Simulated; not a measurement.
**IrC: one candidate of a structure search**

The task: take a trial cell of IrC to zero force and stress.

Program: an electronic-structure code. Level of theory: DFT PBE+D3(BJ), scalar-relativistic, plane waves, PAW. These are calculated values, not measurements.

1 further run of the same task is left out (it didn't finish).

### Step 1. Starting point

Symmetry: P6_3/mmc, No. 194, hexagonal system. Conventional cell: a = 3.713 Å, b = 3.713 Å, c = 7.560 Å, α = 90.00°, β = 90.00°, γ = 120.00°. Around Ir (site symmetry -6m2) lie 3 C at 2.14 Å. C (site symmetry -6m2) is surrounded by 3 Ir at 2.14 Å.

Structure file:

```cif
data_structure
_symmetry_space_group_name_H-M 'P6_3/mmc'
_symmetry_Int_Tables_number 194
_cell_length_a 3.7132
_cell_length_b 3.7132
_cell_length_c 7.5600
_cell_angle_alpha 90.000
_cell_angle_beta 90.000
_cell_angle_gamma 120.000
_cell_volume 90.27
loop_
_atom_site_label
_atom_site_type_symbol
_atom_site_symmetry_multiplicity
_atom_site_Wyckoff_symbol
_atom_site_fract_x
_atom_site_fract_y
_atom_site_fract_z
_atom_site_occupancy
Ir1 Ir 2 b 0.00000 0.00000 0.75000 1
C1 C 2 d 0.33333 0.66667 0.75000 1
```

A structure generator made this guess: sheets of the BC type stacked in turn (P6_3/mmc, No. 194). Lengths come from tabulated atomic sizes and are only a guess.

### Step 2. The guess as it stands, on a coarse mesh

The input, input.yaml:

```yaml
crystal:
  lattice:
    - [3.71317946, 0.0, 0.0]
    - [-1.85658973, 3.21570774, 0.0]
    - [0.0, 0.0, 7.56]
  atoms:
    - { symbol: Ir, position: [0.0, 0.0, 0.75] }
    - { symbol: Ir, position: [0.0, 0.0, 0.25] }
    - { symbol: C, position: [0.33333333, 0.66666667, 0.75] }
    - { symbol: C, position: [0.66666667, 0.33333333, 0.25] }
basis:
  ecutwfc: 420
kpoints:
  mp_grid: { grid: [6, 6, 2] }
hamiltonian:
  xc: pbe
  dispersion: d3bj
scf:
  occupations: { method: gaussian, width: 0.1 }
  lower_state_search: "off"
output:
  forces: true
  stress: true
  eigenvalues: true
```

Started as:

```
dft run input.yaml --threads 1 --pin off --max-ram 2560MiB --backend cpu --events-out ev --progress --plain --runs-dir out
```

Log, shortened:

```text
Warning: RAYON_NUM_THREADS=1 ignored (pool sized by the plan → 1); use --threads N
[...]
Pseudopotentials: kind: paw
Pseudopotential: Ir, paw, valence charge 17, recommended cutoff 420 eV (normal), Ir.paw
Pseudopotential: C, paw, valence charge 4, recommended cutoff 420 eV (normal), C.paw
Functional definition: PBE
[...]
Crystal: 4 atoms, lattice volume = 90.270 Å³
Basis set: ecut = 420 eV, 1765 PW (Γ), exchange–correlation on 50×50×108 points (8 copies of the dense FFT grid, shifted against one another)
Bands: 26, of which v1, the nominal top of the filled ones, is band 21 counted from 1 (20 counted from 0)
Symmetry: 24 space group operations
Space group: P63/mmc (ITA 194), of the structure as read, at distance tolerance 4.5e-5 Å
[...]
SCF converged after 7 iterations
Free energy (F): -24366.021157 eV
[...]
E sigma→0 (E₀):  -24366.016645 eV
Entropy (-TS):   -0.009024 eV (-2.256 meV/atom)
Fermi energy:    6.832634 eV
[...]
--- Forces (eV/Å), atoms counted from 1 ---
  atom   1  Ir    -0.00000000     0.00000000     0.00000000
  atom   2  Ir     0.00000000    -0.00000000     0.00000000
  atom   3  C     -0.00000000     0.00000000     0.00000000
  atom   4  C      0.00000000    -0.00000000     0.00000000
[...]
--- Stress (GPa, compression-positive) ---
      -43.798862       0.000000       0.000000
        0.000000     -43.798862       0.000000
        0.000000       0.000000      -9.026842
  P = ⅓ Tr σ = -32.2082 GPa (-322.082 kbar)
--- Band table (eV; the first three rows and the last of 14) ---
[... band rows left out ...]
[...]
```

It took 3.4 s on 1 thread of Intel Xeon at 2.50GHz (Skylake/Cascade Lake), shared host; peak memory 0.36 GiB.

From the probe: pressure -32.2 GPa, largest force 0.00 eV/Å, gap on this mesh none (metal). A cheap, loose relaxation comes first.

### Step 3. Rough relaxation on the coarse mesh

input.yaml: that of step 2 with these lines changed.

```diff
@@ -24 +24,6 @@
   eigenvalues: true
+relax:
+  adjacent_minimum: "off"
+  f_tol: 0.04
+  max_steps: 70
+  cell: { stress_tol: 0.4 }
```

Started as:

```
dft run input.yaml --threads 1 --pin off --max-ram 2560MiB --backend cpu --events-out ev --progress --plain --runs-dir out
```

Log:

```text
Warning: RAYON_NUM_THREADS=1 ignored (pool sized by the plan → 1); use --threads N
Engine: dft, x86_64-unknown-linux-gnu
[... 4 set-up lines as earlier in the session ...]
  parameter kappa = 0.804
  parameter beta = 0.06672455060314922
  exchange = pbe_x(kappa = kappa, mu = beta*pi^2/3)
  correlation = pbe_c(beta = beta)
Crystal: 4 atoms, lattice volume = 90.270 Å³
Basis set: ecut = 420 eV, 1765 PW (Γ), exchange–correlation on 50×50×108 points (8 copies of the dense FFT grid, shifted against one another)
Bands: 26, of which v1, the nominal top of the filled ones, is band 21 counted from 1 (20 counted from 0)
[... 2 set-up lines as earlier in the session ...]
k-points: 14 of 72
Non-local potential: Ir, projectors of the file, l = 0: 3, l = 1: 2, l = 2: 2, l = 3: 1
Non-local potential: C, projectors of the file, l = 0: 2, l = 1: 2, l = 2: 1
PAW form: soft (Blöchl's): semilocal exchange-correlation on the pseudo side does not see the compensation charge
PAW one-centre angular grid: Ir, 590 points (default); XC on 64 Gauss nodes
PAW one-centre angular grid: C, 110 points (default); XC on 64 Gauss nodes
Initial density: superposition of atomic densities (neutral atoms: chi_scale 0, normalization atom), corrected by the library's trained network
Initial wavefunctions: pseudopotential atomic-orbital guess
Functional: x = pbe(κ = 0.804, μ = 0.2195149727645171), c = pbe(β = 0.06672455060314922)
SCF iter   1: F=—  HF=-24366.025034 eV  |F-HF|=—  |Δ(HF+E_count)|=         —  Δρ=6.82e-3  dr2=4.06e-2  ethr=1.77e-3  ⟨swp⟩=5.4  Hψ=1445  notcnv=0
preconditioner: auto → LDOS  [insulator: Δε(μ)=0.112 eV  Ē_g=5.471 eV  σ=0.100 eV  W_gap=0.52  n_scr=22 (ndim 8)  ℏωp=19.9 eV  f_vac=0.110  D(μ)=2.53/eV (n_scr^D=22)  ε∞_Penn≈14.3  β→1.0]
SCF iter   2: F=—  HF=-24366.025562 eV  |F-HF|=—  |Δ(HF+E_count)|=   5.28e-4  Δρ=4.41e-3  dr2=2.01e-2  ethr=9.66e-5  ⟨swp⟩=2.0  Hψ=724  notcnv=0  defer=4
SCF iter   3: F=—  HF=-24366.021193 eV  |F-HF|=—  |Δ(HF+E_count)|=   4.37e-3  Δρ=1.02e-3  dr2=1.18e-3  ethr=4.78e-5  ⟨swp⟩=2.2  Hψ=519  notcnv=0  defer=4
SCF iter   4: F=—  HF=-24366.021146 eV  |F-HF|=—  |Δ(HF+E_count)|=   4.71e-5  Δρ=2.82e-4  dr2=9.29e-5  ethr=2.81e-6  ⟨swp⟩=2.0  Hψ=501  notcnv=0  defer=4
SCF iter   5: F=—  HF=-24366.021155 eV  |F-HF|=—  |Δ(HF+E_count)|=   8.67e-6  Δρ=6.25e-5  dr2=4.55e-6  ethr=2.21e-7  ⟨swp⟩=2.4  Hψ=520  notcnv=0  defer=4
SCF iter   6: F=—  HF=-24366.021157 eV  |F-HF|=—  |Δ(HF+E_count)|=   2.04e-6  Δρ=1.14e-5  dr2=1.41e-7  ethr=1.08e-8  ⟨swp⟩=2.0  Hψ=509  notcnv=0  defer=4
SCF iter   7: F=-24366.021157 eV  HF=-24366.021157 eV  |F-HF|=1.71e-10  |Δ(HF+E_count)|=   7.66e-8  Δρ=1.28e-6  dr2=1.20e-9  ethr=2.38e-10  ⟨swp⟩=4.9  Hψ=1241  notcnv=0
SCF 1 converged in 7 iterations: F = -24366.021157 eV  dr2 = 1.20e-9
relax step   1: F+E_penalty+E_count = -24366.02115697 eV  Δ(F+E_penalty+E_count) = +0.000e0 eV  max|allowed force component| = 2.220e-16 eV/Å  Δτ_max = 0.0000 Å  P = -32.208 GPa  Ω = 90.270 Å³  (7 SCF iters, dr2 threshold 1.00e-7 eV, accepted)
Crystal: 4 atoms, lattice volume = 80.501 Å³
Basis set: ecut = 420 eV, 1555 PW (Γ), exchange–correlation on 50×50×108 points (8 copies of the dense FFT grid, shifted against one another)
Initial density: handed on by an earlier stage of this run
Initial wavefunctions: those handed on with the density
iter 1 solved again at ethr=1.34e-3 eV; its pass at ethr=3.10e-3 eV (dr2=5.63e-1 eV) is discarded
SCF iter   1: F=—  HF=-24368.374680 eV  |F-HF|=—  |Δ(HF+E_count)|=         —  Δρ=2.32e-2  dr2=5.57e-1  ethr=1.34e-3  ⟨swp⟩=1.0  Hψ=2054  notcnv=0
preconditioner: auto → LDOS  [metal: Δε(μ)=0.051 eV  Ē_g=6.288 eV  σ=0.100 eV  W_gap=0.28  n_scr=22 (ndim 8)  ℏωp=21.1 eV  f_vac=0.069  D(μ)=3.49/eV (n_scr^D=36)  β→1.0]
SCF iter   2: F=—  HF=-24368.321201 eV  |F-HF|=—  |Δ(HF+E_count)|=   5.35e-2  Δρ=1.87e-2  dr2=2.30e-1  ethr=1.33e-3  ⟨swp⟩=2.0  Hψ=610  notcnv=0
SCF iter   3: F=—  HF=-24368.278341 eV  |F-HF|=—  |Δ(HF+E_count)|=   4.29e-2  Δρ=3.95e-3  dr2=9.10e-3  ethr=5.47e-4  ⟨swp⟩=2.6  Hψ=693  notcnv=0  defer=1
SCF iter   4: F=—  HF=-24368.276634 eV  |F-HF|=—  |Δ(HF+E_count)|=   1.71e-3  Δρ=7.18e-4  dr2=3.31e-4  ethr=2.17e-5  ⟨swp⟩=2.1  Hψ=631  notcnv=0  defer=1
SCF iter   5: F=—  HF=-24368.276724 eV  |F-HF|=—  |Δ(HF+E_count)|=   9.00e-5  Δρ=9.21e-5  dr2=6.86e-6  ethr=7.87e-7  ⟨swp⟩=2.0  Hψ=502  notcnv=0  defer=1
SCF iter   6: F=—  HF=-24368.276727 eV  |F-HF|=—  |Δ(HF+E_count)|=   3.72e-6  Δρ=2.55e-5  dr2=5.58e-7  ethr=1.63e-8  ⟨swp⟩=2.0  Hψ=539  notcnv=0  defer=1
SCF iter   7: F=-24368.276728 eV  HF=-24368.276728 eV  |F-HF|=9.70e-9  |Δ(HF+E_count)|=   4.05e-7  Δρ=4.59e-6  dr2=1.87e-8  ethr=9.52e-10  ⟨swp⟩=5.5  Hψ=1440  notcnv=0
SCF 2 converged in 7 iterations: F = -24368.276728 eV  dr2 = 1.87e-8
relax step   2: F+E_penalty+E_count = -24368.27672765 eV  Δ(F+E_penalty+E_count) = -2.256e0 eV  max|allowed force component| = 1.036e-15 eV/Å  Δτ_max = 0.0000 Å  P = -27.282 GPa  Ω = 80.501 Å³  energy of the carried Pulay correction = +8.815e-3 eV  (7 SCF iters, dr2 threshold 4.00e-7 eV, accepted)
Crystal: 4 atoms, lattice volume = 71.645 Å³
Basis set: ecut = 420 eV, 1441 PW (Γ), exchange–correlation on 50×50×108 points (8 copies of the dense FFT grid, shifted against one another)
iter 1 solved again at ethr=1.34e-3 eV; its pass at ethr=3.10e-3 eV (dr2=5.63e-1 eV) is discarded
SCF iter   1: F=—  HF=-24369.854390 eV  |F-HF|=—  |Δ(HF+E_count)|=         —  Δρ=2.46e-2  dr2=5.57e-1  ethr=1.34e-3  ⟨swp⟩=1.0  Hψ=2046  notcnv=0
preconditioner: auto → LDOS  [metal: Δε(μ)=0.088 eV  Ē_g=7.315 eV  σ=0.100 eV  W_gap=0.45  n_scr=22 (ndim 8)  ℏωp=22.4 eV  f_vac=0.048  D(μ)=1.96/eV (n_scr^D=10)  β→1.0]
SCF iter   2: F=—  HF=-24369.780633 eV  |F-HF|=—  |Δ(HF+E_count)|=   7.38e-2  Δρ=1.80e-2  dr2=2.39e-1  ethr=1.33e-3  ⟨swp⟩=2.2  Hψ=620  notcnv=0
SCF iter   3: F=—  HF=-24369.736745 eV  |F-HF|=—  |Δ(HF+E_count)|=   4.39e-2  Δρ=2.85e-3  dr2=6.60e-3  ethr=5.70e-4  ⟨swp⟩=2.2  Hψ=659  notcnv=0  defer=6
SCF iter   4: F=—  HF=-24369.736018 eV  |F-HF|=—  |Δ(HF+E_count)|=   7.28e-4  Δρ=6.26e-4  dr2=2.40e-4  ethr=1.57e-5  ⟨swp⟩=2.5  Hψ=506  notcnv=0  defer=6
SCF iter   5: F=—  HF=-24369.736041 eV  |F-HF|=—  |Δ(HF+E_count)|=   2.35e-5  Δρ=6.51e-5  dr2=2.29e-6  ethr=5.73e-7  ⟨swp⟩=2.0  Hψ=519  notcnv=0  defer=6
SCF iter   6: F=-24369.736043 eV  HF=-24369.736043 eV  |F-HF|=6.31e-8  |Δ(HF+E_count)|=   1.94e-6  Δρ=8.27e-6  dr2=3.25e-8  ethr=9.52e-10  ⟨swp⟩=7.1  Hψ=1546  notcnv=0
SCF 3 converged in 6 iterations: F = -24369.736043 eV  dr2 = 3.25e-8
relax step   3: F+E_penalty+E_count = -24369.73604306 eV  Δ(F+E_penalty+E_count) = -1.459e0 eV  max|allowed force component| = 1.110e-15 eV/Å  Δτ_max = 0.0000 Å  P = -13.570 GPa  Ω = 71.645 Å³  energy of the carried Pulay correction = +1.773e-2 eV  (6 SCF iters, dr2 threshold 4.00e-7 eV, accepted)
[... from here on, the SCF cycles and remarks between the steps are left out ...]
relax step   4: F+E_penalty+E_count = -24370.09902143 eV  Δ(F+E_penalty+E_count) = -3.630e-1 eV  max|allowed force component| = 6.476e-16 eV/Å  Δτ_max = 0.0000 Å  P = +1.100 GPa  Ω = 63.893 Å³  energy of the carried Pulay correction = +2.590e-2 eV  (6 SCF iters, dr2 threshold 4.00e-7 eV, accepted)
relax step   5: F+E_penalty+E_count = -24370.32276105 eV  Δ(F+E_penalty+E_count) = -2.237e-1 eV  max|allowed force component| = 5.921e-16 eV/Å  Δτ_max = 0.0000 Å  P = -1.648 GPa  Ω = 61.276 Å³  energy of the carried Pulay correction = +2.848e-2 eV  (6 SCF iters, dr2 threshold 4.00e-7 eV, accepted)
relax step   6: F+E_penalty+E_count = -24370.56909351 eV  Δ(F+E_penalty+E_count) = -2.463e-1 eV  max|allowed force component| = 4.533e-16 eV/Å  Δτ_max = 0.0000 Å  P = -2.810 GPa  Ω = 58.208 Å³  energy of the carried Pulay correction = +3.177e-2 eV  (6 SCF iters, dr2 threshold 4.00e-7 eV, accepted)
relax step   7: F+E_penalty+E_count = -24370.89646845 eV  Δ(F+E_penalty+E_count) = -3.274e-1 eV  max|allowed force component| = 1.036e-15 eV/Å  Δτ_max = 0.0000 Å  P = -2.161 GPa  Ω = 55.156 Å³  energy of the carried Pulay correction = +3.521e-2 eV  (6 SCF iters, dr2 threshold 4.00e-7 eV, accepted)
relax step   8: F+E_penalty+E_count = -24371.06166096 eV  Δ(F+E_penalty+E_count) = -1.652e-1 eV  max|allowed force component| = 2.961e-16 eV/Å  Δτ_max = 0.0000 Å  P = +0.872 GPa  Ω = 52.289 Å³  energy of the carried Pulay correction = +3.856e-2 eV  (6 SCF iters, dr2 threshold 4.00e-7 eV, accepted)
relax step   9: F+E_penalty+E_count = -24371.06220757 eV  Δ(F+E_penalty+E_count) = -5.466e-4 eV  max|allowed force component| = 2.961e-16 eV/Å  Δτ_max = 0.0000 Å  P = -0.015 GPa  Ω = 52.649 Å³  energy of the carried Pulay correction = +3.812e-2 eV  (6 SCF iters, dr2 threshold 4.00e-7 eV, accepted)
relax step  10: F+E_penalty+E_count = -24371.06261726 eV  Δ(F+E_penalty+E_count) = -4.097e-4 eV  max|allowed force component| = 4.718e-16 eV/Å  Δτ_max = 0.0000 Å  P = -0.007 GPa  Ω = 52.577 Å³  energy of the carried Pulay correction = +3.820e-2 eV  (6 SCF iters, dr2 threshold 4.00e-7 eV, accepted)
Basis set: ecut = 420 eV, 1051 PW (Γ), exchange–correlation on 48×48×80 points (8 copies of the dense FFT grid, shifted against one another)
Initial wavefunctions: pseudopotential atomic-orbital guess (no wavefunctions were taken with the density)
iter 1 solved again at ethr=4.18e-7 eV; its pass at ethr=3.10e-3 eV (dr2=1.75e-4 eV) is discarded
SCF iter   1: F=—  HF=-24371.050225 eV  |F-HF|=—  |Δ(HF+E_count)|=         —  Δρ=9.63e-4  dr2=6.78e-5  ethr=4.18e-7  ⟨swp⟩=3.0  Hψ=2253  notcnv=0
preconditioner: auto → Resta (q_TF=auto, 2.628 Å⁻¹)  ε∞=11.3  [insulator: Δε(μ)=0.248 eV  Ē_g=8.138 eV  σ=0.100 eV  W_gap=0.77  n_scr=22 (ndim 8)  ℏωp=26.1 eV  f_vac=0.000  D(μ)=3.36/eV (n_scr^D=34)  ε∞_Penn≈11.3]
SCF iter   2: F=—  HF=-24371.050266 eV  |F-HF|=—  |Δ(HF+E_count)|=   4.04e-5  Δρ=5.02e-4  dr2=1.69e-5  ethr=1.61e-7  ⟨swp⟩=1.1  Hψ=386  notcnv=0
SCF iter   3: F=—  HF=-24371.050301 eV  |F-HF|=—  |Δ(HF+E_count)|=   3.58e-5  Δρ=2.27e-5  dr2=4.40e-8  ethr=4.03e-8  ⟨swp⟩=2.0  Hψ=639  notcnv=0
SCF iter   4: F=—  HF=-24371.050302 eV  |F-HF|=—  |Δ(HF+E_count)|=   5.72e-7  Δρ=3.49e-6  dr2=2.84e-9  ethr=1.05e-10  ⟨swp⟩=2.0  Hψ=548  notcnv=0
iter 5 did not close the SCF: its close was put off for the readings that it lacked (scf_convergence_deferred on its scf_iter line)
SCF iter   5: F=-24371.050302 eV  HF=-24371.050302 eV  |F-HF|=1.82e-11  |Δ(HF+E_count)|=  9.09e-10  Δρ=4.95e-7  dr2=1.28e-10  ethr=6.76e-12  ⟨swp⟩=2.2  Hψ=520  notcnv=0
SCF iter   6: F=-24371.050302 eV  HF=-24371.050302 eV  |F-HF|=0.00e0  |Δ(HF+E_count)|=  2.18e-11  Δρ=1.31e-7  dr2=7.50e-12  ethr=1.00e-12  ⟨swp⟩=2.0  Hψ=1070  notcnv=0
SCF 11 converged in 6 iterations: F = -24371.050302 eV  dr2 = 7.50e-12
relax step  11: F+E_penalty+E_count = -24371.05030195 eV  Δ(F+E_penalty+E_count) = +1.232e-2 eV  max|allowed force component| = 5.921e-16 eV/Å  Δτ_max = 0.0000 Å  P = -0.195 GPa  Ω = 52.577 Å³  stress off target by 2.14e-1 GPa  SCF on the basis re-selected at this cell (its energy is not comparable with the rows above)  (6 SCF iters)
basis re-selected at this cell: Δ(F+E_penalty+E_count) = +1.232e-2 eV, ΔP = -0.188 GPa vs the last step (what re-selecting the basis moved, of the pressure what is left beyond the Pulay correction that the steps carried, after the strain that the cell walked since its last selection, with what the two solves' SCF thresholds leave and, on support functions, any second-order correction that the steps lacked; it is no measure of the basis error at this ecutwfc). The dense FFT grid was sized anew with the basis: this SCF ran on 24×24×40 points, the steps before it on 25×25×54, so part of this shift can come from that change (see relax.cell in the input reference). This SCF's stress stands 2.14e-1 GPa from its target on what of the cell is left free (relax.cell.stress_tol is 4.00e-1 GPa) and its largest allowed force component is 5.92e-16 eV/Å (relax.f_tol is 4.00e-2 eV/Å): within both
SCF converged after 6 iterations
Free energy (F): -24371.050302 eV
Harris-Foulkes:  -24371.050302 eV  (|F-HF|=0.00e0)
Internal energy: -24371.033516 eV  (E = F + TS)
E sigma→0 (E₀):  -24371.041909 eV
Entropy (-TS):   -0.016786 eV (-4.197 meV/atom)
Fermi energy:    16.332377 eV
--- Per-component energies (eV) ---
  E_band       = -451.046265
  E_kinetic    = 1413.909604
  E_local      = -3478.249216  (includes V_loc(G=0)·N_el)
  E_nonlocal   = 201.873589
  E_hartree    = 1301.170481
  E_xc         = -628.698262
  E_vxc        = -714.716844  (∫ρ·V_xc dr)
  E_paw        = -18644.452554  (= ΣΔE_a)
  E_vpaw       = -476.204420  (= ΣTr[D̂ρ^β])
  E_aug_tail   = 0.000163  (compensation charges beyond the density's cutoff)
  E_ewald      = -4535.053796
  E_disp       = -1.533525  (pairwise vdW)
  E_smearing   = -0.016786  (= −TS)
  E_closure    = -0.000000  (closes the sum)
  Σ components = -24371.050302   (vs F -24371.050302, Δ=0.00e0)
--- Forces (eV/Å), atoms counted from 1 ---
  atom   1  Ir     0.00000000     0.00000000     0.00000000
  atom   2  Ir     0.00000000    -0.00000000    -0.00000000
  atom   3  C     -0.00000000     0.00000000     0.00000000
  atom   4  C      0.00000000    -0.00000000    -0.00000000
  max |Σ_I F_I| component: 3.70e-17 eV/Å
--- Stress (GPa, compression-positive) ---
       -0.214291      -0.000000       0.000000
        0.000000      -0.214291       0.000000
        0.000000       0.000000      -0.155674
  P = ⅓ Tr σ = -0.1948 GPa (-1.948 kbar)
--- Band table (eV; the first three rows and the last of 14) ---
  k-point 0: bands = ["-77.2247", "-77.2092", "-34.3392", "-34.3392", "-34.3110", "-34.3110", "-33.8557", "-33.5344", "1.7171", "2.9616", "8.1663", "8.1663", "8.5649", "8.5649", "10.2452", "10.9192", "12.6866", "12.6866", "14.7366", "14.7366", "15.7847", "17.6178", "21.4128", "21.7126", "22.5396", "22.5396"]
  k-point 1: bands = ["-77.2169", "-77.2169", "-34.3252", "-34.3252", "-34.3252", "-34.3252", "-33.6966", "-33.6966", "2.2920", "2.2920", "8.3600", "8.3600", "8.3600", "8.3600", "11.1725", "11.1725", "13.5935", "13.5935", "13.5935", "13.5935", "15.4608", "15.4608", "21.4836", "21.4836", "23.0161", "23.0161"]
  k-point 2: bands = ["-77.2240", "-77.2085", "-34.3614", "-34.3455", "-34.3324", "-34.3172", "-33.8531", "-33.5326", "2.1828", "3.3211", "8.1320", "8.5001", "8.6729", "9.0602", "10.0926", "10.3509", "12.5633", "13.4887", "14.0695", "14.6805", "16.9163", "17.6288", "19.9380", "20.9722", "21.3699", "21.8341"]
  k-point 13: bands = ["-77.2141", "-77.2141", "-34.3922", "-34.3922", "-34.3839", "-34.3839", "-33.6865", "-33.6865", "4.2911", "4.2911", "9.8879", "9.8879", "9.9967", "9.9967", "11.9167", "11.9167", "12.4927", "12.4927", "13.0589", "13.0589", "13.1899", "13.1899", "16.4846", "16.4846", "19.0103", "19.0103"]
--- Relaxed structure (10 steps of the walk, 10 accepted, 1 SCFs on fresh bases) ---
  F+E_penalty+E_count = -24371.05030195 eV   max|allowed force component| = 5.921e-16 eV/Å   (the final SCF, on the basis selected at the relaxed cell)
  cell:  # Å, volume = 52.5768 Å³
    - [3.3096135250983107, -4.184731814711611e-34, 0.0]
    - [-1.6548067625491554, 2.866209389443704, 0.0]
    - [0.0, 0.0, 5.542544594105582]
  atoms:
    - { symbol: Ir, position: [1.2714083537832253e-32, 2.5843106340622687e-32, 0.75] }
    - { symbol: Ir, position: [-1.4554231237172945e-32, -2.6342200707958006e-32, 0.25] }
    - { symbol: C, position: [0.33333333333333326, 0.6666666666666665, 0.75] }
    - { symbol: C, position: [0.6666666666666665, 0.33333333333333326, 0.25] }
```

It took 39 s on 1 thread of Intel Xeon at 2.50GHz (Skylake/Cascade Lake), shared host; peak memory 0.38 GiB.

The steps of the relaxation:

| step | energy from step 1 (eV/cell) | largest force component (eV/Å) | pressure (GPa) | volume (Å³) |
| --- | --- | --- | --- | --- |
| 1 | 0.0000 | 0.0000 | -32.21 | 90.27 |
| 2 | -2.2556 | 0.0000 | -27.28 | 80.50 |
| 3 | -3.7149 | 0.0000 | -13.57 | 71.65 |
| 4 | -4.0779 | 0.0000 | 1.10 | 63.89 |
| 5 | -4.3016 | 0.0000 | -1.65 | 61.28 |
| 6 | -4.5479 | 0.0000 | -2.81 | 58.21 |
| 7 | -4.8753 | 0.0000 | -2.16 | 55.16 |
| 8 | -5.0405 | 0.0000 | 0.87 | 52.29 |
| 9 | -5.0411 | 0.0000 | -0.01 | 52.65 |
| 10 | -5.0415 | 0.0000 | -0.01 | 52.58 |
| 11 | -5.0291 | 0.0000 | -0.19 | 52.58 |

Step 1 is the start. Step 11 repeats the geometry before it on a plane-wave basis chosen anew for that cell, so its energy need not be comparable with the rows above.

|  | before | after | change |
| --- | --- | --- | --- |
| a (Å) | 3.713 | 3.310 | -10.9 % |
| b (Å) | 3.713 | 3.310 | -10.9 % |
| c (Å) | 7.560 | 5.543 | -26.7 % |
| volume (Å³/atom) | 22.57 | 13.14 | -41.8 % |
| shortest distance (Å) | 2.144 | 1.911 | -10.9 % |
| space group (0.01 Å) | P6_3/mmc | P6_3/mmc | same |

Forces and stress were held to the start's 24 operations: a distortion of lower symmetry was not tested.

### Step 4. Another rough relaxation

The end of the coarse run is made exact in the group found at a tolerance of 0.06 Å and reduced to its primitive cell.

The input, input.yaml:

```yaml
crystal:
  lattice:
    - [3.3096135251, 0.0, 0.0]
    - [-1.6548067625, 2.8662093894, 0.0]
    - [0.0, 0.0, 5.5425445941]
  atoms:
    - { symbol: Ir, position: [0.0, 0.0, 0.75] }
    - { symbol: Ir, position: [0.0, 0.0, 0.25] }
    - { symbol: C, position: [0.3333333333, 0.6666666667, 0.75] }
    - { symbol: C, position: [0.6666666667, 0.3333333333, 0.25] }
basis:
  ecutwfc: 420
kpoints:
  mp_grid: { grid: [6, 6, 4] }
hamiltonian:
  xc: pbe
  dispersion: d3bj
scf:
  occupations: { method: gaussian, width: 0.1 }
  lower_state_search: "off"
output:
  forces: true
  stress: true
  eigenvalues: true
relax:
  adjacent_minimum: "off"
  f_tol: 0.04
  max_steps: 70
  cell: { stress_tol: 0.4 }
```

Started as:

```
dft run input.yaml --threads 1 --pin off --max-ram 2560MiB --backend cpu --events-out ev --progress --plain --runs-dir out
```

Log, shortened:

```text
[...]
relax step   4: F+E_penalty+E_count = -24370.85287723 eV  Δ(F+E_penalty+E_count) = -3.183e-4 eV  max|allowed force component| = 5.921e-16 eV/Å  Δτ_max = 0.0000 Å  P = +0.147 GPa  Ω = 52.875 Å³  stress off target by 3.26e-1 GPa  SCF on the basis re-selected at this cell (its energy is not [...]
SCF converged after 7 iterations
Free energy (F): -24370.852877 eV
[...]
E sigma→0 (E₀):  -24370.850424 eV
[...]
    - [3.3011935439610203, -2.879412144328561e-11, 0.0]
    - [-1.6505967719555739, 2.858917471893822, 0.0]
    - [0.0, 0.0, 5.6024037700695715]
  atoms:
    - { symbol: Ir, position: [1.9280745770306698e-32, 7.525763978440705e-33, 0.7499999999999999] }
    - { symbol: Ir, position: [-1.7296847453588388e-32, -1.0751091399237104e-33, 0.24999999999999994] }
    - { symbol: C, position: [0.33333333333333337, 0.6666666666666666, 0.7499999999999999] }
    - { symbol: C, position: [0.6666666666666667, 0.3333333333333333, 0.24999999999999994] }
```

Run time: 14 s. Hardware: 1 thread of Intel Xeon at 2.50GHz (Skylake/Cascade Lake), shared host; peak memory 0.36 GiB.

[end of part 1 of 2]
